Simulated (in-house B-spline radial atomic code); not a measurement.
# Fr³⁰⁺: ionisation energy by several methods

The task here is to estimate one member of a computed series from the others.

Method: scalar-relativistic (X2C), several functionals, spin-polarised; spherical all-electron atom at the radial basis limit. Code: in-house B-spline radial atomic code version 1.

### The atom as given

```
element       : francium (Z = 87)
charge        : +30
electrons     : 57
configuration : [Kr] 4d10 4f11
nucleus       : Fermi, rms radius 5.695 fm
```

The outer shells:

[Kr] 4d10 4f11
```
[Kr] core
4d [↑↓][↑↓][↑↓][↑↓][↑↓]
4f [↑↓][↑↓][↑↓][↑↓][↑ ][↑ ][↑ ]
```

Where spins are not typed, each open shell is filled with up spins first.

The first run:

Input settings:

```ini
Z = 87
electrons = 57.0
configuration = [Kr] 4d10 4f11
hamiltonian = x2c
method = hf
spin_polarised = True
nucleus = fermi
rms_radius = 5.6951
mass_number = 223
atomic_mass = 223.019734241
speed_of_light = 137.035999084
```

Among the steps run: Hartree-Fock; PBE, a GGA; exchange-only LDA; RPBE, a GGA; OLYP, a GGA.

One of the session's tables, all rows but one given; the rest of the session is left out.

```
           method  ΔSCF (eV)
exchange-only LDA    1130.62
              PBE          ?
             RPBE    1133.17
             OLYP    1135.85
     Hartree-Fock    1131.09
```

**Question.** Estimate the row for PBE.

The run gave: ΔSCF (eV): 1133.26. In the column «ΔSCF (eV)» it lies between RPBE (1133.17) and OLYP (1135.85).

Tables give 1110 ± 50 eV (tabulated theoretical; NIST Atomic Spectra Database) for the ionisation energy. exchange-only LDA misses by +20.62 eV, the least, and OLYP by +25.85 eV (2.3 %), the most. The table's own uncertainty is as large as these misses, so the order means little. All methods miss on the same side by much the same amount, which points to something that they share. Relativistic terms that these runs lack can be as large as the gaps between close methods, so the nearest may be so by luck. PBE is off by +23.26 eV. Spin-orbit coupling is left out. Open shells are averaged (over orientations, and over spins where the run is restricted), while tables refer to the lowest levels.

Members of this set that are not shown: 2 used exact exchange with fractional occupations of an open shell, which is unsound here.

Time and hardware: 5 timed runs behind this needed 0.25 to 0.49 s of wall time each (median 0.28 s), on one thread (processor not recorded).
